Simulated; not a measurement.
Program: an electronic-structure code.

Input:

```yaml
accuracy: low
crystal:
  lattice:
    - [-2.994, -4.432, 0.0]
    - [2.994, -4.432, 0.0]
    - [0.0, 0.0, 4.937]
  atoms:
    - { symbol: Fe, position: [0.13147443, 0.15489243, -0.01058384], spin: 2.5 }
    - { symbol: Fe, position: [0.13193525, 0.61462161, 0.51646362], spin: 2.5 }
    - { symbol: H, position: [0.08735712, 0.05705958, 0.4391628] }
    - { symbol: O, position: [0.27368516, 0.28315143, 0.73485545] }
    - { symbol: O, position: [-0.03223518, 0.4734757, 0.19350904] }
    - { symbol: O, position: [0.03708804, -0.03557297, 0.30881093] }
    - { symbol: O, position: [0.26439289, 0.78533048, 0.76550431] }
    - { symbol: Fe, position: [0.56879987, 0.66421749, 0.00127374], spin: 2.5 }
    - { symbol: Fe, position: [0.65522946, 0.07021474, 0.4840172], spin: 2.5 }
    - { symbol: H, position: [0.6254828, 0.58004404, 0.42638451] }
    - { symbol: H, position: [0.67330268, 0.17868734, 1.02107907] }
    - { symbol: O, position: [0.76546019, 0.74549478, 0.6631764] }
    - { symbol: O, position: [0.47279905, 0.01467631, 0.18941629] }
    - { symbol: O, position: [0.50995062, 0.49311039, 0.33998253] }
    - { symbol: O, position: [0.75105666, 0.22934468, 0.84522558] }
magnetization:
  spin_polarized: true
total_charge: -1
basis:
  ecutwfc: 420.0
kpoints:
  mp_grid: { grid: [2, 2, 2] }
hamiltonian:
  xc: pbe
scf:
  occupations: { method: fermi_dirac, width: 0.05 }
  lower_state_search: "off"
  max_iter: 62
md:
  timestep: 0.5
  n_steps: 25
  ensemble: nve
  temperature: 30000.0
  initial_velocities: maxwell_boltzmann
  seed: 251238
```

Run as:

```bash
$ dft run input.yaml --threads 1 --pin off --max-ram 3072MiB --backend cpu --events-out ev --progress --plain --runs-dir out
```

Problem. Is this a sound run?

Solution. The starting temperature is far beyond what bonds survive. The program accepted the input, but its numbers aren't properties of this system. All steps were run.

```
md step     0: t =     0.00 fs  T = 30000.0 K  F+E_penalty+E_count = -22494.10576372 eV  E_kin = 54.289200 eV  conserved = -22439.81656417 eV  (37 SCF iters)
md step     1: t =     0.50 fs  T = 30035.5 K  F+E_penalty+E_count = -22494.19846248 eV  E_kin = 54.353380 eV  conserved = -22439.84508243 eV  (22 SCF iters)
md step     2: t =     1.00 fs  T = 29572.5 K  F+E_penalty+E_count = -22493.36174673 eV  E_kin = 53.515570 eV  conserved = -22439.84617710 eV  (21 SCF iters)
md step     3: t =     1.50 fs  T = 28700.1 K  F+E_penalty+E_count = -22491.72046131 eV  E_kin = 51.936919 eV  conserved = -22439.78354194 eV  (19 SCF iters)
md step     4: t =     2.00 fs  T = 27889.6 K  F+E_penalty+E_count = -22490.20469979 eV  E_kin = 50.470207 eV  conserved = -22439.73449316 eV  (19 SCF iters)
md step     5: t =     2.50 fs  T = 27431.1 K  F+E_penalty+E_count = -22489.42439612 eV  E_kin = 49.640409 eV  conserved = -22439.78398733 eV  (18 SCF iters)
md step     6: t =     3.00 fs  T = 27037.1 K  F+E_penalty+E_count = -22488.73303194 eV  E_kin = 48.927384 eV  conserved = -22439.80564797 eV  (19 SCF iters)
md step     7: t =     3.50 fs  T = 26466.1 K  F+E_penalty+E_count = -22487.67871217 eV  E_kin = 47.894152 eV  conserved = -22439.78456005 eV  (20 SCF iters)
md step     8: t =     4.00 fs  T = 25784.3 K  F+E_penalty+E_count = -22486.42188134 eV  E_kin = 46.660350 eV  conserved = -22439.76153125 eV  (21 SCF iters)
md step     9: t =     4.50 fs  T = 25124.7 K  F+E_penalty+E_count = -22485.22001842 eV  E_kin = 45.466618 eV  conserved = -22439.75340043 eV  (22 SCF iters)
md step    10: t =     5.00 fs  T = 24545.3 K  F+E_penalty+E_count = -22484.17488968 eV  E_kin = 44.418104 eV  conserved = -22439.75678584 eV  (22 SCF iters)
md step    11: t =     5.50 fs  T = 24024.9 K  F+E_penalty+E_count = -22483.24536442 eV  E_kin = 43.476341 eV  conserved = -22439.76902299 eV  (22 SCF iters)
md step    12: t =     6.00 fs  T = 23479.2 K  F+E_penalty+E_count = -22482.28121517 eV  E_kin = 42.488895 eV  conserved = -22439.79232035 eV  (25 SCF iters)
md step    13: t =     6.50 fs  T = 22762.4 K  F+E_penalty+E_count = -22481.01339174 eV  E_kin = 41.191721 eV  conserved = -22439.82167081 eV  (24 SCF iters)
md step    14: t =     7.00 fs  T = 21764.8 K  F+E_penalty+E_count = -22479.19266593 eV  E_kin = 39.386456 eV  conserved = -22439.80621042 eV  (26 SCF iters)
md step    15: t =     7.50 fs  T = 20812.8 K  F+E_penalty+E_count = -22477.35602556 eV  E_kin = 37.663744 eV  conserved = -22439.69228179 eV  (29 SCF iters)
md step    16: t =     8.00 fs  T = 20625.7 K  F+E_penalty+E_count = -22477.04697703 eV  E_kin = 37.325160 eV  conserved = -22439.72181673 eV  (26 SCF iters)
md step    17: t =     8.50 fs  T = 21051.8 K  F+E_penalty+E_count = -22477.91559641 eV  E_kin = 38.096243 eV  conserved = -22439.81935345 eV  (23 SCF iters)
md step    18: t =     9.00 fs  T = 21381.2 K  F+E_penalty+E_count = -22478.50395077 eV  E_kin = 38.692219 eV  conserved = -22439.81173143 eV  (24 SCF iters)
md step    19: t =     9.50 fs  T = 21457.0 K  F+E_penalty+E_count = -22478.61288934 eV  E_kin = 38.829405 eV  conserved = -22439.78348432 eV  (22 SCF iters)
md step    20: t =    10.00 fs  T = 21413.3 K  F+E_penalty+E_count = -22478.52175155 eV  E_kin = 38.750446 eV  conserved = -22439.77130549 eV  (22 SCF iters)
md step    21: t =    10.50 fs  T = 21331.4 K  F+E_penalty+E_count = -22478.37633367 eV  E_kin = 38.602165 eV  conserved = -22439.77416902 eV  (24 SCF iters)
md step    22: t =    11.00 fs  T = 21201.4 K  F+E_penalty+E_count = -22478.15033753 eV  E_kin = 38.366837 eV  conserved = -22439.78350032 eV  (25 SCF iters)
md step    23: t =    11.50 fs  T = 20979.6 K  F+E_penalty+E_count = -22477.75208678 eV  E_kin = 37.965567 eV  conserved = -22439.78651930 eV  (24 SCF iters)
md step    24: t =    12.00 fs  T = 20682.2 K  F+E_penalty+E_count = -22477.19780299 eV  E_kin = 37.427358 eV  conserved = -22439.77044527 eV  (22 SCF iters)
md step    25: t =    12.50 fs  T = 20444.0 K  F+E_penalty+E_count = -22476.74781295 eV  E_kin = 36.996328 eV  conserved = -22439.75148464 eV  (22 SCF iters)
```

Cost: the PBE dynamics run behind this (15 atoms in its input) took 2.1 min on one thread of AMD EPYC 9R45 (Zen 5), with a peak memory of 0.56 GiB. The host was shared, so the time is rough. The program was a development build.
